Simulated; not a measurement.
# Ta2AlN3: one candidate of a structure search, part 3 of 3

Where does this trial cell of Ta2AlN3 go when cell and atoms are let free?

DFT PBE, scalar-relativistic, plane waves, PAW. The steps go on from the part before.

## 6. Full relaxation

The end of the coarse run is made exact in the group found at a tolerance of 0.06 Å and reduced to its primitive cell.

input.yaml reads:

```yaml
crystal:
  lattice:
    - [5.070565063, 0.0, 0.0]
    - [-2.5352825315, 4.3912381561, 0.0]
    - [0.0, 0.0, 2.835140748]
  atoms:
    - { symbol: Ta, position: [0.6666666667, 0.3333333333, 0.5] }
    - { symbol: Ta, position: [0.3333333333, 0.6666666667, 0.5] }
    - { symbol: Al, position: [0.0, 0.0, 0.5] }
    - { symbol: "N", position: [0.3372176519, 0.3372176519, 0.0] }
    - { symbol: "N", position: [0.0, 0.6627823481, 0.0] }
    - { symbol: "N", position: [0.6627823481, 0.0, 0.0] }
basis:
  ecutwfc: 420
kpoints:
  mp_grid: { grid: [12, 12, 14] }
hamiltonian:
  xc: pbe
scf:
  occupations: { method: gaussian, width: 0.1 }
output:
  forces: true
  stress: true
  eigenvalues: true
relax:
  adjacent_minimum: "off"
  f_tol: 0.01
  max_steps: 80
  cell: { stress_tol: 0.05 }
```

On the command line:

```bash
$ dft run input.yaml --threads 1 --pin off --max-ram 2560MiB --backend cpu --events-out ev --progress --plain --runs-dir out
```

Output:

```text
Warning: RAYON_NUM_THREADS=1 ignored (pool sized by the plan → 1); use --threads N
Engine: dft, x86_64-unknown-linux-gnu
Pseudopotentials: kind: paw
Pseudopotential: Ta, paw, valence charge 13, recommended cutoff 420 eV (normal), Ta.paw
Pseudopotential: Al, paw, valence charge 3, recommended cutoff 420 eV (normal), Al.paw
Pseudopotential: N, paw, valence charge 5, recommended cutoff 420 eV (normal), N.paw
Functional definition: PBE
  parameter kappa = 0.804
  parameter beta = 0.06672455060314922
  exchange = pbe_x(kappa = kappa, mu = beta*pi^2/3)
  correlation = pbe_c(beta = beta)
Crystal: 6 atoms, lattice volume = 63.127 Å³
Basis set: ecut = 420 eV, 1251 PW (Γ), exchange–correlation on 72×72×40 points (8 copies of the dense FFT grid, shifted against one another)
Bands: 28, of which v1, the nominal top of the filled ones, is band 22 counted from 1 (21 counted from 0)
Symmetry: 12 space group operations
Space group: P-62m (ITA 189), of the structure as read, at distance tolerance 4.0e-5 Å
k-points: 152 of 2016 (time reversal used)
Non-local potential: Ta, projectors of the file, l = 0: 3, l = 1: 2, l = 2: 2, l = 3: 1
Non-local potential: Al, projectors of the file, l = 0: 2, l = 1: 2, l = 2: 1
Non-local potential: N, projectors of the file, l = 0: 2, l = 1: 2, l = 2: 1
PAW form: soft (Blöchl's): semilocal exchange-correlation on the pseudo side does not see the compensation charge
PAW one-centre angular grid: Ta, 590 points (default); XC on 64 Gauss nodes
PAW one-centre angular grid: Al, 110 points (default); XC on 64 Gauss nodes
PAW one-centre angular grid: N, 110 points (default); XC on 64 Gauss nodes
Initial density: superposition of atomic densities (neutral atoms: chi_scale 0, normalization atom), corrected by the library's trained network
Initial wavefunctions: pseudopotential atomic-orbital guess
Functional: x = pbe(κ = 0.804, μ = 0.2195149727645171), c = pbe(β = 0.06672455060314922)
SCF iter   1: F=—  HF=-21558.639908 eV  |F-HF|=—  |Δ(HF+E_count)|=         —  Δρ=7.27e-3  dr2=2.92e-2  ethr=1.77e-3  ⟨swp⟩=5.6  Hψ=19148  notcnv=0  defer=9
preconditioner: auto → Kerker (q_TF=auto, 2.569 Å⁻¹)  [metal: Δε(μ)=0.006 eV  Ē_g=10.031 eV  σ=0.100 eV  W_gap=0.04  n_scr=14 (ndim 8)  ℏωp=24.7 eV  f_vac=0.000  D(μ)=1.86/eV (n_scr^D=8)]
SCF iter   2: F=—  HF=-21558.638362 eV  |F-HF|=—  |Δ(HF+E_count)|=   1.55e-3  Δρ=4.40e-3  dr2=1.23e-2  ethr=6.64e-5  ⟨swp⟩=1.0  Hψ=5472  notcnv=0  defer=12
SCF iter   3: F=—  HF=-21558.636791 eV  |F-HF|=—  |Δ(HF+E_count)|=   1.57e-3  Δρ=7.41e-4  dr2=3.49e-4  ethr=2.80e-5  ⟨swp⟩=2.1  Hψ=5759  notcnv=0  defer=12
SCF iter   4: F=—  HF=-21558.636755 eV  |F-HF|=—  |Δ(HF+E_count)|=   3.60e-5  Δρ=3.08e-4  dr2=6.64e-5  ethr=7.93e-7  ⟨swp⟩=2.0  Hψ=5989  notcnv=0  defer=12
SCF iter   5: F=—  HF=-21558.636809 eV  |F-HF|=—  |Δ(HF+E_count)|=   5.47e-5  Δρ=5.92e-5  dr2=1.33e-6  ethr=1.51e-7  ⟨swp⟩=2.0  Hψ=5796  notcnv=0  defer=12
SCF iter   6: F=—  HF=-21558.636810 eV  |F-HF|=—  |Δ(HF+E_count)|=   1.23e-8  Δρ=1.20e-5  dr2=1.16e-7  ethr=3.03e-9  ⟨swp⟩=2.0  Hψ=6124  notcnv=0  defer=12
SCF iter   7: F=-21558.636809 eV  HF=-21558.636809 eV  |F-HF|=1.96e-10  |Δ(HF+E_count)|=   1.78e-8  Δρ=2.25e-6  dr2=2.29e-9  ethr=2.27e-10  ⟨swp⟩=8.7  Hψ=16574  notcnv=0
SCF 1 converged in 7 iterations: F = -21558.636809 eV  dr2 = 2.29e-9
relax step   1: F+E_penalty+E_count = -21558.63680949 eV  Δ(F+E_penalty+E_count) = +0.000e0 eV  max|allowed force component| = 2.587e-2 eV/Å  Δτ_max = 0.0000 Å  P = -0.000 GPa  Ω = 63.127 Å³  (7 SCF iters, dr2 threshold 1.00e-7 eV, accepted)
Crystal: 6 atoms, lattice volume = 63.003 Å³
Initial density: handed on by an earlier stage of this run
Initial wavefunctions: those handed on with the density
iter 1 solved again at ethr=2.29e-6 eV; its pass at ethr=3.10e-3 eV (dr2=1.01e-3 eV) is discarded
SCF iter   1: F=—  HF=-21558.634402 eV  |F-HF|=—  |Δ(HF+E_count)|=         —  Δρ=1.35e-3  dr2=1.04e-3  ethr=2.29e-6  ⟨swp⟩=2.3  Hψ=24595  notcnv=0
preconditioner: auto → Kerker (q_TF=auto, 2.570 Å⁻¹)  [metal: Δε(μ)=0.014 eV  Ē_g=10.026 eV  σ=0.100 eV  W_gap=0.08  n_scr=14 (ndim 8)  ℏωp=24.8 eV  f_vac=0.000  D(μ)=1.94/eV (n_scr^D=8)]
SCF iter   2: F=—  HF=-21558.634175 eV  |F-HF|=—  |Δ(HF+E_count)|=   2.27e-4  Δρ=7.61e-4  dr2=3.69e-4  ethr=2.29e-6  ⟨swp⟩=1.0  Hψ=4256  notcnv=0
SCF iter   3: F=—  HF=-21558.634108 eV  |F-HF|=—  |Δ(HF+E_count)|=   6.77e-5  Δρ=1.39e-4  dr2=1.38e-5  ethr=8.38e-7  ⟨swp⟩=2.6  Hψ=6732  notcnv=0
SCF iter   4: F=—  HF=-21558.634104 eV  |F-HF|=—  |Δ(HF+E_count)|=   3.49e-6  Δρ=5.66e-5  dr2=1.24e-6  ethr=3.15e-8  ⟨swp⟩=2.0  Hψ=6026  notcnv=0
SCF iter   5: F=-21558.634104 eV  HF=-21558.634104 eV  |F-HF|=4.95e-9  |Δ(HF+E_count)|=   1.83e-7  Δρ=9.18e-6  dr2=3.06e-8  ethr=1.36e-9  ⟨swp⟩=5.9  Hψ=17397  notcnv=0
SCF 2 converged in 5 iterations: F = -21558.634104 eV  dr2 = 3.06e-8
relax step   2: F+E_penalty+E_count = -21558.63410388 eV  Δ(F+E_penalty+E_count) = +2.706e-3 eV  max|allowed force component| = 2.020e-2 eV/Å  Δτ_max = 0.0014 Å  P = +0.202 GPa  Ω = 63.003 Å³  energy of the carried Pulay correction = +3.532e-4 eV  (5 SCF iters, dr2 threshold 6.00e-7 eV, rejected (line search))
Crystal: 6 atoms, lattice volume = 63.101 Å³
iter 1 solved again at ethr=8.13e-7 eV; its pass at ethr=3.10e-3 eV (dr2=3.58e-4 eV) is discarded
SCF iter   1: F=—  HF=-21558.637647 eV  |F-HF|=—  |Δ(HF+E_count)|=         —  Δρ=9.62e-4  dr2=5.20e-4  ethr=8.13e-7  ⟨swp⟩=2.9  Hψ=24015  notcnv=0
preconditioner: auto → Kerker (q_TF=auto, 2.569 Å⁻¹)  [metal: Δε(μ)=0.005 eV  Ē_g=10.028 eV  σ=0.100 eV  W_gap=0.03  n_scr=14 (ndim 8)  ℏωp=24.7 eV  f_vac=0.000  D(μ)=1.91/eV (n_scr^D=8)]
SCF iter   2: F=—  HF=-21558.637533 eV  |F-HF|=—  |Δ(HF+E_count)|=   1.14e-4  Δρ=5.39e-4  dr2=1.82e-4  ethr=8.13e-7  ⟨swp⟩=1.2  Hψ=4292  notcnv=0
SCF iter   3: F=—  HF=-21558.637467 eV  |F-HF|=—  |Δ(HF+E_count)|=   6.56e-5  Δρ=8.96e-5  dr2=5.85e-6  ethr=4.14e-7  ⟨swp⟩=2.6  Hψ=6798  notcnv=0
SCF iter   4: F=—  HF=-21558.637528 eV  |F-HF|=—  |Δ(HF+E_count)|=   6.07e-5  Δρ=3.75e-5  dr2=6.03e-7  ethr=1.33e-8  ⟨swp⟩=2.0  Hψ=6027  notcnv=0
SCF iter   5: F=—  HF=-21558.637529 eV  |F-HF|=—  |Δ(HF+E_count)|=   3.47e-7  Δρ=7.08e-6  dr2=1.88e-8  ethr=1.37e-9  ⟨swp⟩=2.8  Hψ=7077  notcnv=0
SCF iter   6: F=—  HF=-21558.637529 eV  |F-HF|=—  |Δ(HF+E_count)|=  4.44e-10  Δρ=1.12e-6  dr2=5.27e-10  ethr=4.27e-11  ⟨swp⟩=2.1  Hψ=6085  notcnv=0
SCF iter   7: F=-21558.637529 eV  HF=-21558.637529 eV  |F-HF|=1.09e-11  |Δ(HF+E_count)|=  1.67e-10  Δρ=1.89e-7  dr2=1.97e-11  ethr=1.00e-12  ⟨swp⟩=4.8  Hψ=14418  notcnv=0
SCF 3 converged in 7 iterations: F = -21558.637529 eV  dr2 = 1.97e-11
relax step   3: F+E_penalty+E_count = -21558.63752854 eV  Δ(F+E_penalty+E_count) = -7.191e-4 eV  max|allowed force component| = 7.834e-3 eV/Å  Δτ_max = 0.0007 Å  P = -0.006 GPa  Ω = 63.101 Å³  energy of the carried Pulay correction = +7.497e-5 eV  (7 SCF iters, accepted)
Initial wavefunctions: pseudopotential atomic-orbital guess (no wavefunctions were taken with the density)
iter 1 solved again at ethr=1.74e-8 eV; its pass at ethr=3.10e-3 eV (dr2=7.66e-6 eV) is discarded
SCF iter   1: F=—  HF=-21558.637404 eV  |F-HF|=—  |Δ(HF+E_count)|=         —  Δρ=1.10e-5  dr2=7.93e-9  ethr=1.74e-8  ⟨swp⟩=4.0  Hψ=32193  notcnv=0
preconditioner: auto → Kerker (q_TF=auto, 2.569 Å⁻¹)  [metal: Δε(μ)=0.007 eV  Ē_g=10.027 eV  σ=0.100 eV  W_gap=0.04  n_scr=14 (ndim 8)  ℏωp=24.7 eV  f_vac=0.000  D(μ)=1.91/eV (n_scr^D=8)]
SCF iter   2: F=—  HF=-21558.637465 eV  |F-HF|=—  |Δ(HF+E_count)|=   6.16e-5  Δρ=5.68e-6  dr2=1.97e-9  ethr=1.80e-11  ⟨swp⟩=2.7  Hψ=7705  notcnv=0
SCF iter   3: F=—  HF=-21558.637466 eV  |F-HF|=—  |Δ(HF+E_count)|=   1.13e-8  Δρ=1.01e-6  dr2=9.60e-11  ethr=4.49e-12  ⟨swp⟩=2.0  Hψ=6304  notcnv=0
SCF iter   4: F=-21558.637466 eV  HF=-21558.637466 eV  |F-HF|=0.00e0  |Δ(HF+E_count)|=  3.35e-10  Δρ=1.39e-7  dr2=5.79e-12  ethr=1.00e-12  ⟨swp⟩=5.7  Hψ=16047  notcnv=0
SCF 4 converged in 4 iterations: F = -21558.637466 eV  dr2 = 5.79e-12
relax step   4: F+E_penalty+E_count = -21558.63746551 eV  Δ(F+E_penalty+E_count) = +6.303e-5 eV  max|allowed force component| = 7.835e-3 eV/Å  Δτ_max = 0.0000 Å  P = -0.008 GPa  Ω = 63.101 Å³  stress off target by 2.65e-2 GPa  SCF on the basis re-selected at this cell (its energy is not comparable with the rows above)  (4 SCF iters)
basis re-selected at this cell: Δ(F+E_penalty+E_count) = +6.303e-5 eV, ΔP = -0.003 GPa vs the last step (what re-selecting the basis moved, of the pressure what is left beyond the Pulay correction that the steps carried, after the strain that the cell walked since its last selection, with what the two solves' SCF thresholds leave and, on support functions, any second-order correction that the steps lacked; it is no measure of the basis error at this ecutwfc). This SCF's stress stands 2.65e-2 GPa from its target on what of the cell is left free (relax.cell.stress_tol is 5.00e-2 GPa) and its largest allowed force component is 7.83e-3 eV/Å (relax.f_tol is 1.00e-2 eV/Å): within both
SCF converged after 4 iterations
Free energy (F): -21558.637466 eV
Harris-Foulkes:  -21558.637466 eV  (|F-HF|=0.00e0)
Internal energy: -21558.627895 eV  (E = F + TS)
E sigma→0 (E₀):  -21558.632680 eV
Entropy (-TS):   -0.009571 eV (-1.595 meV/atom)
Fermi energy:    16.935532 eV
--- Per-component energies (eV) ---
  E_band       = -137.541737
  E_kinetic    = 1154.997736
  E_local      = -1858.652588  (includes V_loc(G=0)·N_el)
  E_nonlocal   = 174.056258
  E_hartree    = 675.519518
  E_xc         = -660.703842
  E_vxc        = -671.521345  (∫ρ·V_xc dr)
  E_paw        = -17642.499514  (= ΣΔE_a)
  E_vpaw       = -287.461414  (= ΣTr[D̂ρ^β])
  E_aug_tail   = 0.000567  (compensation charges beyond the density's cutoff)
  E_ewald      = -3401.346030
  E_smearing   = -0.009571  (= −TS)
  E_closure    = 0.000000  (closes the sum)
  Σ components = -21558.637466   (vs F -21558.637466, Δ=0.00e0)
--- Forces (eV/Å), atoms counted from 1 ---
  atom   1  Ta     0.00000000    -0.00000000    -0.00000000
  atom   2  Ta     0.00000000    -0.00000000    -0.00000000
  atom   3  Al     0.00000000    -0.00000000    -0.00000000
  atom   4  N     -0.00391728    -0.00678492    -0.00000000
  atom   5  N     -0.00391728     0.00678492    -0.00000000
  atom   6  N      0.00783455    -0.00000000    -0.00000000
  max |Σ_I F_I| component: 1.83e-16 eV/Å
--- Stress (GPa, compression-positive) ---
        0.000706      -0.000000       0.000000
       -0.000000       0.000706       0.000000
        0.000000       0.000000      -0.026467
  P = ⅓ Tr σ = -0.0084 GPa (-0.084 kbar)
--- Band table (eV; the first three rows and the last of 152) ---
  k-point 0: bands = ["-51.3197", "-51.2582", "-18.2151", "-18.2151", "-17.7126", "-17.7126", "-17.5079", "-17.3940", "-0.5567", "2.1013", "2.1013", "9.2703", "9.6500", "10.9239", "10.9239", "12.8583", "12.8583", "13.3864", "13.3864", "14.3312", "14.5814", "18.3457", "18.3457", "18.5040", "19.0093", "19.4821", "19.4821", "20.2702"]
  k-point 1: bands = ["-51.3167", "-51.2554", "-18.2071", "-18.2071", "-17.7069", "-17.7069", "-17.5616", "-17.4416", "-0.4598", "2.1005", "2.1005", "9.3733", "9.8311", "10.8067", "10.8067", "12.7796", "12.7796", "13.4033", "13.4033", "13.4048", "15.3559", "18.0935", "18.0935", "18.7257", "19.1177", "19.5756", "19.5756", "20.5973"]
  k-point 2: bands = ["-51.3085", "-51.2474", "-18.1846", "-18.1846", "-17.7094", "-17.6908", "-17.6908", "-17.5730", "-0.1811", "2.0962", "2.0962", "9.6505", "10.3458", "10.5079", "10.5079", "12.2510", "12.5862", "12.5862", "13.3930", "13.3930", "16.2124", "17.7855", "17.7855", "19.2557", "19.4443", "19.5982", "19.5982", "21.2961"]
  k-point 151: bands = ["-51.2305", "-51.2305", "-18.4036", "-18.4036", "-18.1123", "-17.8258", "-17.8258", "-17.5306", "1.3710", "2.2000", "2.2000", "9.2289", "9.6796", "9.6796", "10.4937", "11.9123", "11.9123", "11.9189", "13.7358", "13.7358", "15.1681", "16.0253", "16.0253", "20.2768", "20.7228", "22.2438", "22.2438", "22.3779"]
--- Relaxed structure (3 steps of the walk, 2 accepted, 1 SCFs on fresh bases) ---
  F+E_penalty+E_count = -21558.63746551 eV   max|allowed force component| = 7.835e-3 eV/Å   (the final SCF, on the basis selected at the relaxed cell)
  cell:  # Å, volume = 63.1010 Å³
    - [5.065367144388803, -2.0438213943787097e-35, -5.719990042771687e-20]
    - [-2.5326835721944017, 4.386736626535742, 2.8599950213858453e-20]
    - [-3.198258309858113e-20, 1.1427762477834819e-35, 2.839775537826114]
  atoms:
    - { symbol: Ta, position: [0.6666666666666667, 0.3333333333333333, 0.49999999999999994] }
    - { symbol: Ta, position: [0.33333333333333326, 0.6666666666666666, 0.49999999999999994] }
    - { symbol: Al, position: [-2.0575103838299433e-21, -4.115020767659898e-21, 0.49999999999999994] }
    - { symbol: N, position: [0.33707883564326074, 0.33707883564326074, 2.296947393760387e-21] }
    - { symbol: N, position: [5.665753607177573e-41, 0.6629211643567393, 2.296947393760386e-21] }
    - { symbol: N, position: [0.6629211643567393, -4.1150207676599e-21, -4.593894787520772e-21] }
```

Wall time 60 s (1 thread of Intel Xeon 6975P-C (Granite Rapids), shared host); peak memory 0.58 GiB.

The steps of the relaxation:

```
step  energy from step 1 (eV/cell)  largest force component (eV/Å)  pressure (GPa)  volume (Å³)
   1                        0.0000                          0.0259            0.00        63.13
   2                        0.0027                          0.0202            0.20        63.00
   3                       -0.0007                          0.0078           -0.01        63.10
   4                       -0.0007                          0.0078           -0.01        63.10
```

Step 1 is the start. Step 4 repeats the geometry before it on a plane-wave basis chosen anew for that cell, so its energy need not be comparable with the rows above. Step 2 was tried and not accepted.

|  | before | after | change |
| --- | --- | --- | --- |
| a (Å) | 5.071 | 5.065 | -0.1 % |
| b (Å) | 5.071 | 5.065 | -0.1 % |
| c (Å) | 2.835 | 2.840 | +0.2 % |
| volume (Å³/atom) | 10.52 | 10.52 | 0.0 % |
| shortest distance (Å) | 2.198 | 2.199 | 0.0 % |
| space group (0.01 Å) | P-62m | P-62m | same |

Forces and stress were held to the start's 12 operations: a distortion of lower symmetry was not tested.

## 7. Variant: hubbard.sites [{species: Ta, l: d, u_eff: 5.0}], hubbard.double_counting amf, n_extra_bands 4

Edit input.yaml of step 6 so:

```diff
@@ -18,8 +18,10 @@
   xc: pbe
+  hubbard: { sites: [{ species: Ta, l: d, u_eff: 5.0 }], double_counting: amf }
 scf:
   occupations: { method: gaussian, width: 0.1 }
+  n_extra_bands: 4
 output:
   forces: true
+  eigenvalues: true
   stress: true
-  eigenvalues: true
 relax:
```

On the command line:

```bash
$ dft run input.yaml --threads 1 --pin off --max-ram 2560MiB --backend cpu --events-out ev --progress --plain --runs-dir out
```

Output, cut to the lines that bear on the results:

```text
Warning: RAYON_NUM_THREADS=1 ignored (pool sized by the plan → 1); use --threads N
Ta: projections on atomic orbitals take those of the free atom [Kr 4d10 4f14] 5s2 5p6 5d3 6s2, of charge +0.00 (hamiltonian.pseudopotentials.projection_atoms); the dataset's partial waves leave at most 6.0e-5 of an orbital's norm unspanned inside its sphere
[...]
  atoms:
    - { symbol: Ta, position: [0.6666666666666667, 0.3333333333333333, 0.49999999999999994] }
    - { symbol: Ta, position: [0.3333333333333333, 0.6666666666666667, 0.49999999999999994] }
    - { symbol: Al, position: [3.413092308087617e-20, 4.115020767659846e-21, 0.49999999999999994] }
    - { symbol: N, position: [0.3334112188848091, 0.3334112188848091, 6.298380751031063e-20] }
    - { symbol: N, position: [-8.778278064272095e-40, 0.666588781115191, 6.298380751031048e-20] }
    - { symbol: N, position: [0.666588781115191, 4.115020767659887e-21, -1.2596761502062043e-19] }
```

It took 1.7 min on 1 thread of Intel Xeon 6975P-C (Granite Rapids), shared host; peak memory 0.78 GiB.

```tsv
run	ending	energy change	pressure (GPa)	gap (eV)	force (eV/Å)	cycles	time
step 6	converged	0	0.0	0.00	0.01	-	60 s
variant	converged	-42.0 meV/atom (U changed: no physical gain or loss)	0.0	0.00	0.00	-	1.7 min
```

Changing the Hubbard U and band count moves the energy by -42.0 meV/atom. The U term adds an energy of its own, so the shift says nothing about which run is better. Cost: 1.7 min against 60 s.

## 8. Results

What follows sums up all 3 parts. Changes of volume or cell count from the first structure of part 1.

```
                                                              quantity                                                                       value
                                symmetry at the end (tolerance 0.05 Å)                                                 space group P-62m (No. 189)
                                                     conventional cell  a = 5.065 Å, b = 5.065 Å, c = 2.840 Å, α = 90.00°, β = 90.00°, γ = 120.00°
                                                                volume                                                               10.52 Å³/atom
energy over the elements (uncorrected; H, N, O, F and Cl as molecules)                                                               -0.76 eV/atom
                                                       gap on the mesh                                                                none (metal)
```

In words: The space group P-62m (No. 189) is kept, and the volume per atom shrinks by 21.1 % from the first guess. A negative formation energy is needed for stability but isn't enough; other structures and compounds were not set against it here. No finished test with a distortion of lower symmetry is shown, so the end may be a saddle point. Spin-orbit coupling is left out for Ta. Other magnetic orders were not searched.
